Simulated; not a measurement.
# CH9BOSi2: one molecule under many settings, part 2 of 2

Gaussian basis; the settings change from run to run. The steps go on from the part before.

### 8 BLYP/def2-mTZVPP

This run has D3(BJ) with three-body dispersion.

Contents of in.yaml:

```yaml
crystal:
  periodic: [false, false, false]
  atoms:
    - {symbol: B, position_ang: [-2.148109, 0.419727, 0.953374]}
    - {symbol: O, position_ang: [-1.268425, -0.162794, 0.124243]}
    - {symbol: C, position_ang: [0.131723, 0.156886, 0.142349]}
    - {symbol: Si, position_ang: [0.607372, 0.888617, -1.536959]}
    - {symbol: Si, position_ang: [1.103289, -1.402608, 0.595998]}
    - {symbol: H, position_ang: [-3.288926, 0.077142, 0.850533]}
    - {symbol: H, position_ang: [-1.774643, 1.241478, 1.748376]}
    - {symbol: H, position_ang: [0.332433, 0.916717, 0.912029]}
    - {symbol: H, position_ang: [-0.221580, 2.093203, -1.802756]}
    - {symbol: H, position_ang: [2.044835, 1.266854, -1.498222]}
    - {symbol: H, position_ang: [0.385746, -0.113099, -2.609830]}
    - {symbol: H, position_ang: [0.640603, -1.905507, 1.915778]}
    - {symbol: H, position_ang: [2.547291, -1.055648, 0.668929]}
    - {symbol: H, position_ang: [0.895390, -2.450170, -0.435043]}
basis:
  gaussian: {orbitals: def2-mTZVPP}
hamiltonian: {xc: {name: BLYP}, dispersion: d3bjatm}
```

Started as:

```console
> dft run in.yaml --threads 4 --pin off --events-out ev --progress --plain --max-ram 10444MiB
```

The log of the run:

```text
Functional definition: BLYP
  name "BLYP"
  cite "Becke, Phys. Rev. A 38, 3098 (1988) doi:10.1103/PhysRevA.38.3098"
  cite "Lee, Yang & Parr, Phys. Rev. B 37, 785 (1988) doi:10.1103/PhysRevB.37.785"
  parameter beta = 0.0042
  parameter a = 0.04918
  parameter b = 0.132
  parameter c = 0.2533
  parameter d = 0.349
  exchange = b88_x(beta = beta)
  correlation = lyp_c(a = a, b = b, c = c, d = d)
1519 factors; their error is unknown
mean field evaluation 1: about -19652.8958 eV, gradient 6.5e1 eV
mean field evaluation 2: about -19611.4495 eV, gradient 1.5e2 eV
mean field evaluation 4: about -19661.6350 eV, gradient 1.5e1 eV
mean field evaluation 8: about -19662.0601 eV, gradient 2.2e-1 eV
mean field evaluation 16: about -19662.0304 eV, gradient 1.1e-4 eV
mean field -19662.03043865 eV, -722.5662912176 hartree, gradient 2.0e-5 eV, S^2 0.000000; 0 other end points of the search recorded, 0 dependent functions left out
reference -19662.03089769 eV, -722.5663080867 hartree; 28, 28 occupied and 133, 133 virtual orbitals, 1519 factors
Total energy: -19662.73131653 eV, -722.5920480045 hartree
```

Wall time 1.4 s (4 threads of Arm Neoverse V2, shared host).

### 9 r2SCANh/cc-pVDZ

Edit in.yaml of step 8 so:

```diff
@@ -18,3 +18,3 @@
 basis:
-  gaussian: {orbitals: def2-mTZVPP}
-hamiltonian: {xc: {name: BLYP}, dispersion: d3bjatm}
+  gaussian: {orbitals: cc-pVDZ}
+hamiltonian: {xc: {name: r2SCANh}}
```

Launched as before.

The log of the run:

```text
Functional definition: r2SCANh
  name "r2SCANh"
  cite "Bursch, Neugebauer, Ehlert & Grimme, J. Chem. Phys. 156, 134105 (2022) doi:10.1063/5.0086040"
  cite "Furness, Kaplan, Ning, Perdew & Sun, J. Phys. Chem. Lett. 11, 8208 (2020) doi:10.1021/acs.jpclett.0c02405"
  cite "Furness, Kaplan, Ning, Perdew & Sun, J. Phys. Chem. Lett. 11, 9248 (2020) doi:10.1021/acs.jpclett.0c03077"
  parent r2scan
  parameter a = 0.1
  parameter k0 = 0.174
  parameter k1 = 0.065
  parameter a1 = 4.9479
  exchange = (1 - a)*r2scan_x(k0 = k0, k1 = k1, a1 = a1) + a*exact_x
  correlation = r2scan_c
1467 factors; their error is unknown
mean field evaluation 1: about -19654.9289 eV, gradient 3.8e1 eV
mean field evaluation 2: about -19649.9537 eV, gradient 6.2e1 eV
mean field evaluation 4: about -19658.1561 eV, gradient 3.5e0 eV
mean field evaluation 8: about -19658.1873 eV, gradient 3.2e-2 eV
mean field evaluation 16: about -19658.1982 eV, gradient 3.9e-5 eV
mean field -19658.19821157 eV, -722.4254594700 hartree, gradient 3.9e-5 eV, S^2 0.000000; 0 other end points of the search recorded, 0 dependent functions left out
reference -19658.19822411 eV, -722.4254599306 hartree; 28, 28 occupied and 95, 95 virtual orbitals, 1467 factors
Total energy: -19658.19822411 eV, -722.4254599306 hartree
```

Wall time 2.6 s (4 threads of Arm Neoverse V2, shared host).

### 10 r2SCANh/def2-SVPD

Options: D3(BJ) with three-body dispersion.

Edit in.yaml of step 9 so:

```diff
@@ -18,3 +18,3 @@
 basis:
-  gaussian: {orbitals: cc-pVDZ}
-hamiltonian: {xc: {name: r2SCANh}}
+  gaussian: {orbitals: def2-SVPD}
+hamiltonian: {xc: {name: r2SCANh}, dispersion: d3bjatm}
```

The command is unchanged.

The log of the run:

```text
Functional definition: r2SCANh
  name "r2SCANh"
  cite "Bursch, Neugebauer, Ehlert & Grimme, J. Chem. Phys. 156, 134105 (2022) doi:10.1063/5.0086040"
  cite "Furness, Kaplan, Ning, Perdew & Sun, J. Phys. Chem. Lett. 11, 8208 (2020) doi:10.1021/acs.jpclett.0c02405"
  cite "Furness, Kaplan, Ning, Perdew & Sun, J. Phys. Chem. Lett. 11, 9248 (2020) doi:10.1021/acs.jpclett.0c03077"
  parent r2scan
  parameter a = 0.1
  parameter k0 = 0.174
  parameter k1 = 0.065
  parameter a1 = 4.9479
  exchange = (1 - a)*r2scan_x(k0 = k0, k1 = k1, a1 = a1) + a*exact_x
  correlation = r2scan_c
1545 factors; their error is unknown
mean field evaluation 1: about -19646.6691 eV, gradient 4.3e1 eV
mean field evaluation 2: about -19638.2904 eV, gradient 7.7e1 eV
mean field evaluation 4: about -19650.6559 eV, gradient 4.0e0 eV
mean field evaluation 8: about -19650.6947 eV, gradient 3.9e-2 eV
mean field evaluation 16: about -19650.7153 eV, gradient 5.5e-5 eV
mean field -19650.71532039 eV, -722.1504682909 hartree, gradient 5.5e-5 eV, S^2 0.000000; 0 other end points of the search recorded, 0 dependent functions left out
reference -19650.71533418 eV, -722.1504687979 hartree; 28, 28 occupied and 155, 155 virtual orbitals, 1545 factors
Total energy: -19650.81750648 eV, -722.1542235608 hartree
```

It took 4.3 s on 4 threads of Arm Neoverse V2, shared host.

### 11 The runs in one table

| level | charge | multiplicity | geometry | functions | energy (eV) | time |
| --- | --- | --- | --- | --- | --- | --- |
| B2GP-PLYP/def2-mTZVP | 0 | 1 | relaxed | 133 | -19648.658 | 19 s |
| wB97M-V/def2-TZVPP | 0 | 1 | relaxed | 303 | -19661.227 | 94 s |
| CCSD/6-31G* | 0 | 1 | relaxed | 101 | -19622.002 | 2.2 s |
| SPW92/def2-mTZVPP | 0 | 3 | shaken | 161 | -19559.057 | 7 s |
| B97M-V/6-31++G** | 0 | 1 | scaled | 157 | -19656.628 | 7.5 s |
| SVWN5/pcseg-2 | 0 | 1 | shaken | 284 | -19567.633 | 1.4 s |
| BLYP/def2-mTZVPP | 0 | 1 | relaxed | 161 | -19662.731 | 1.4 s |
| r2SCANh/cc-pVDZ | 0 | 1 | relaxed | 123 | -19658.198 | 2.6 s |
| r2SCANh/def2-SVPD | 0 | 1 | relaxed | 183 | -19650.818 | 4.3 s |

### 12 Results

What follows sums up all 2 parts.

```
                                         quantity                     value
                                             runs                         9
                                         quickest      SVWN5/pcseg-2, 1.4 s
                                          slowest  wB97M-V/def2-TZVPP, 94 s
spread of total energies, same state and geometry                   40.7 eV
                  dipole, same state and geometry            1.27 to 1.38 D
```

What this shows: Run time spans a factor of 65, from SVWN5/pcseg-2 to wB97M-V/def2-TZVPP. The jobs differ in tasks and options as well as level. At the PBE0-D4/def2-TZVP geometry and in the same state, runs without warnings or point charges leave forces up to 0.61 eV/Å (B2GP-PLYP/def2-mTZVP).
